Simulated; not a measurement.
# AlAs: stress in a strained cell

AlAs is deformed so: equal xx and yy strain of +1 %. What stress and forces result, by LAPW, PAW and all-electron datasets made for the crystal?

Program: an electronic-structure code. Level of theory: DFT PBE, scalar-relativistic. These are calculated values, not measurements.

## 1. The structure to begin with

Symmetry: F-43m, No. 216, cubic system. The conventional cell has a = 5.661 Å, b = 5.661 Å, c = 5.661 Å, α = 90.00°, β = 90.00°, γ = 90.00°. Around Al (site symmetry -43m) lie 4 As at 2.45 Å. As (site symmetry -43m) is surrounded by 4 Al at 2.45 Å.

Structure file:

```
CELL_PARAMETERS angstrom
0.00000 2.83040 2.83040
2.83040 0.00000 2.83040
2.83040 2.83040 0.00000
ATOMIC_POSITIONS crystal
Al 0.00000 0.00000 0.00000
As 0.75000 0.75000 0.75000
```

Atoms are numbered in the order of the input: Al1, As2.

## 2. The deformed structure

Space group F-43m before, I-4m2 after.

## 3. Full-potential LAPW

Input file input.yaml:

```yaml
crystal:
  lattice:
    - [0.0, 2.858704, 2.8304]
    - [2.858704, 0.0, 2.8304]
    - [2.858704, 2.858704, 0.0]
  atoms:
    - { symbol: Al, position: [0.0, 0.0, 0.0] }
    - { symbol: As, position: [0.75, 0.75, 0.75] }
kpoints:
  mp_grid: { grid: [10, 10, 10] }
  band_path:
    path:
      - [0.0, 0.0, 0.0]
      - [0.0, 0.5, 0.5]
      - [0.25, 0.75, 0.5]
      - [0.0, 0.5, 0.0]
      - [0.0, 0.0, 0.0]
      - [0.5, 0.5, 0.0]
      - [0.3775125, 0.6224875, 0.0]
      - [-0.3775125, 0.3775125, 0.0]
      - [0.0, 0.0, 0.0]
    npoints: 5
scf:
  occupations: { method: fermi_dirac, width: 0.05 }
hamiltonian:
  xc: pbe
  pseudopotentials: { kind: all_electron, lapw: { basis_error: 0.0005 } }
output:
  forces: true
  stress: true
  eigenvalues: true
```

Command:

```
$ dft run input.yaml --threads 1 --pin off --max-ram 3072MiB --backend cpu --events-out ev --progress --plain --runs-dir out
```

What it wrote, cut to the lines that bear on the results:

```text
LAPW: plane waves up to 8.510 Å⁻¹, error target 5.0e-4 eV per atom; small_component_spin mean_spin; Al in spheres of 1.150 Å, 11 of its electrons in bands, Dirac shells []; As in spheres of 1.318 Å, 23 of its electrons in bands, Dirac shells []
[...]
Pseudopotentials: kind: all_electron
Pseudopotential: Al, LAPW, valence charge 11, Koelling and Harmon's equation, gaussian nucleus
Pseudopotential: As, LAPW, valence charge 23, Koelling and Harmon's equation, gaussian nucleus
Functional definition: PBE
[...]
Crystal: 2 atoms, lattice volume = 46.261 Å³
Basis set: ecut = 275.89481426282936 eV, 515 PW (Γ), exchange–correlation at level 2
Bands: 21, of which v1, the nominal top of the filled ones, is band 17 counted from 1 (16 counted from 0)
Symmetry: 8 space group operations
Space group: I-4m2 (ITA 119), of the structure as read, at distance tolerance 3.6e-5 Å
k-points: 102 of 1000 (time reversal used)
[...]
SCF iter   1: F=—  HF=-68132.632847 eV  |F-HF|=—  |Δ(HF+E_count)|=         —  Δρ=3.52e-2  dr2=8.64e-1  ethr=2.54e-3  ⟨swp⟩=2.0  Hψ=14135  notcnv=0
[...]
the basis was enlarged: its passes take 421.9 KiB over the memory plan, 1 of 1 planned eigensolver slots
[...]
SCF iter   7: F=-68132.425269 eV  HF=-68132.425269 eV  |F-HF|=2.53e-8  |Δ(HF+E_count)|=   6.27e-7  Δρ=5.28e-6  dr2=1.08e-8  ethr=6.50e-10  ⟨swp⟩=3.0  Hψ=6459  notcnv=0
[...]
NSCF: frozen V_eff on 41 k-points
SCF converged after 7 iterations
Free energy (F): -68132.425269 eV
[...]
E sigma→0 (E₀):  -68132.425269 eV
Fermi energy:    7.880801 eV
[...]
--- Forces (eV/Å), atoms counted from 1 ---
  atom   1  Al    -0.00000000     0.00000000    -0.00000000
  atom   2  As     0.00000000     0.00000000     0.00000000
[...]
--- Stress (GPa, compression-positive) ---
        0.900209      -0.000000       0.000000
       -0.000000       0.900209       0.000000
        0.000000       0.000000       1.432018
  P = ⅓ Tr σ = 1.0775 GPa (10.775 kbar)
--- Band table (eV; the first three rows and the last of 102) ---
  k-point 0: bands = ["-176.8359", "-120.2080", "-120.2080", "-120.2071", "-95.7805", "-57.2457", "-57.2433", "-57.2433", "-27.2603", "-27.2593", "-27.2593", "-27.2505", "-27.2493", "-4.6339", "7.1073", "7.1073", "7.1549", "9.0191", "11.3779", "11.3943", "11.3943"]
[...]
```

It took 46 s on 1 thread of Arm Neoverse V1, shared host; peak memory 0.4 GiB.

This run gives: pressure 1.08 GPa; gap 1.41 eV, indirect from Γ to M.

## 4. Frozen-core PAW

Input file input.yaml:

```yaml
crystal:
  lattice:
    - [0.0, 2.858704, 2.8304]
    - [2.858704, 0.0, 2.8304]
    - [2.858704, 2.858704, 0.0]
  atoms:
    - { symbol: Al, position: [0.0, 0.0, 0.0] }
    - { symbol: As, position: [0.75, 0.75, 0.75] }
kpoints:
  mp_grid: { grid: [10, 10, 10] }
scf:
  occupations: { method: fermi_dirac, width: 0.05 }
hamiltonian:
  xc: pbe
  pseudopotentials: { kind: paw }
output:
  forces: true
  stress: true
  eigenvalues: true
  efg: { contact_densities: true }
```

Command:

```
$ dft run input.yaml --threads 1 --pin off --max-ram 3072MiB --backend cpu --events-out ev --progress --plain --runs-dir out
```

What it wrote, cut to the lines that bear on the results:

```text
[...]
Pseudopotentials: kind: paw
Pseudopotential: Al, paw, valence charge 3, recommended cutoff 420 eV (normal)
Pseudopotential: As, paw, valence charge 15, recommended cutoff 420 eV (normal)
[... 1 set-up line as earlier in the session ...]
[...]
Crystal: 2 atoms, lattice volume = 46.261 Å³
Basis set: ecut = 420 eV, 925 PW (Γ), exchange–correlation on 54×54×60 points (8 copies of the dense FFT grid, shifted against one another)
Bands: 13, of which v1, the nominal top of the filled ones, is band 9 counted from 1 (8 counted from 0)
[... 2 set-up lines as earlier in the session ...]
k-points: 102 of 1000 (time reversal used)
[...]
SCF iter   1: F=—  HF=-5394.613751 eV  |F-HF|=—  |Δ(HF+E_count)|=         —  Δρ=1.76e-3  dr2=2.69e-3  ethr=1.77e-3  ⟨swp⟩=5.6  Hψ=8070  notcnv=0
[...]
Fermi energy:    6.909044 eV
[...]
--- Forces (eV/Å), atoms counted from 1 ---
  atom   1  Al    -0.00000000    -0.00000000    -0.00000000
  atom   2  As     0.00000000    -0.00000000     0.00000000
[...]
--- Stress (GPa, compression-positive) ---
        0.915873       0.000000       0.000000
        0.000000       0.915873       0.000000
       -0.000000       0.000000       1.446838
  P = ⅓ Tr σ = 1.0929 GPa (10.929 kbar)
--- PAW observables at the nuclei: V_zz in 10²¹ V/m², potentials from the cell's mean, atoms counted from 1 ---
  atom   1  Al V_zz =    +0.078588   η = 0.0000   by run symmetry: allowed
            electrostatic potential = -1227.277105 V   contact ρ = 10085.015188 e/Å³
  atom   2  As V_zz =    -0.260683   η = 0.0000   by run symmetry: allowed
            electrostatic potential = -4513.097134 V   contact ρ = 235486.912002 e/Å³
--- Band table (eV; the first three rows and the last of 102) ---
  k-point 0: bands = ["-28.2205", "-28.2195", "-28.2195", "-28.2106", "-28.2093", "-5.6029", "6.1346", "6.1346", "6.1821", "8.0472", "10.4094", "10.4256", "10.4256"]
[...]
```

Run time: 7.9 s. Hardware: 1 thread of Arm Neoverse V1, shared host; peak memory 0.39 GiB.

Read from it: pressure 1.09 GPa; gap on the k mesh 1.42 eV; Vzz Al1 0.08 (η = 0.00), As2 -0.26 (η = 0.00) (10²¹ V/m²).

## 5. Datasets made for this crystal

Changes to input.yaml since step 4:

```diff
@@ -14,3 +14,3 @@
   xc: pbe
-  pseudopotentials: { kind: paw }
+  pseudopotentials: { kind: all_electron, datasets: crystal }
 output:
```

Command:

```
$ dft run input.yaml --threads 1 --pin off --max-ram 3072MiB --backend cpu --events-out ev --progress --plain --runs-dir out
```

What it wrote, cut to the lines that bear on the results:

```text
[...]
[... 1 set-up line as earlier in the session ...]
Pseudopotential: Al, paw, valence charge 11, recommended cutoff 160 eV (normal), Koelling and Harmon's equation, gaussian nucleus
Pseudopotential: As, paw, valence charge 15, recommended cutoff 160 eV (normal), Koelling and Harmon's equation, gaussian nucleus
[... 1 set-up line as earlier in the session ...]
[...]
Crystal: 2 atoms, lattice volume = 46.261 Å³
Basis set: ecut = 160 eV, 181 PW (Γ), exchange–correlation on 48×48×48 points (8 copies of the dense FFT grid, shifted against one another)
Bands: 8, of which v1, the nominal top of the filled ones, is band 4 counted from 1 (3 counted from 0)
[... 2 set-up lines as earlier in the session ...]
k-points: 102 of 1000 (time reversal used)
[...]
--- Forces (eV/Å), atoms counted from 1 ---
  atom   1  Al    -0.00000000     0.00000000    -0.00000000
  atom   2  As     0.00000000     0.00000000     0.00000000
[...]
--- Stress (GPa, compression-positive) ---
        0.897776       0.000000       0.000000
        0.000000       0.897776       0.000000
        0.000000       0.000000       1.429575
  P = ⅓ Tr σ = 1.0750 GPa (10.750 kbar)
  It holds what live shells' own plane waves past their cutoff add
--- PAW observables at the nuclei: V_zz in 10²¹ V/m², potentials from the cell's mean, atoms counted from 1 ---
  atom   1  Al V_zz =    +0.080302   η = 0.0000   by run symmetry: allowed
            electrostatic potential = -1227.192250 V   contact ρ = 10091.156261 e/Å³
  atom   2  As V_zz =    -0.258788   η = 0.0000   by run symmetry: allowed
            electrostatic potential = -4513.022163 V   contact ρ = 235558.257919 e/Å³
--- Band table (eV; the first three rows and the last of 102) ---
  k-point 0: bands = ["-4.6339", "7.1073", "7.1073", "7.1548", "9.0192", "11.3780"]
[...]
```

Run time: 11 s. Hardware: 1 thread of Arm Neoverse V1, shared host; peak memory 0.46 GiB.

This run gives: pressure 1.08 GPa; gap on the k mesh 1.41 eV; Vzz Al1 0.08 (η = 0.00), As2 -0.26 (η = 0.00) (10²¹ V/m²).

## 6. Stress and forces compared

Stress (GPa, compression positive):

```csv
method,xx,yy,zz,yz,xz,xy
LAPW,0.90,0.90,1.43,0.00,0.00,0.00
PAW,0.92,0.92,1.45,0.00,0.00,0.00
crystal datasets,0.90,0.90,1.43,0.00,0.00,0.00
```

```
          method  pressure (GPa)  gap on the k mesh (eV)  Vzz Al1 (10²¹ V/m²)  Vzz As2 (10²¹ V/m²)  SCF cycles, all passes
            LAPW            1.08                    1.41                    –                    –                       7
             PAW            1.09                    1.42                 0.08                -0.26                       6
crystal datasets            1.08                    1.41                 0.08                -0.26                       8
```

## 7. Summary of results

| quantity | value |
| --- | --- |
| pressure | LAPW 1.08, PAW 1.09, crystal datasets 1.08 GPa |
| largest shear or deviatoric stress (LAPW) | 0.35 GPa |

In words: The largest part of the stress beyond the pressure is 0.35 GPa in size, in the zz component; the atoms are carried along and not relaxed. No run of the undeformed cell stands beside it, so the pressure holds what the given cell had before the change. PAW: stress within 0.02 GPa of LAPW. Crystal datasets: stress within 0.01 GPa of LAPW.
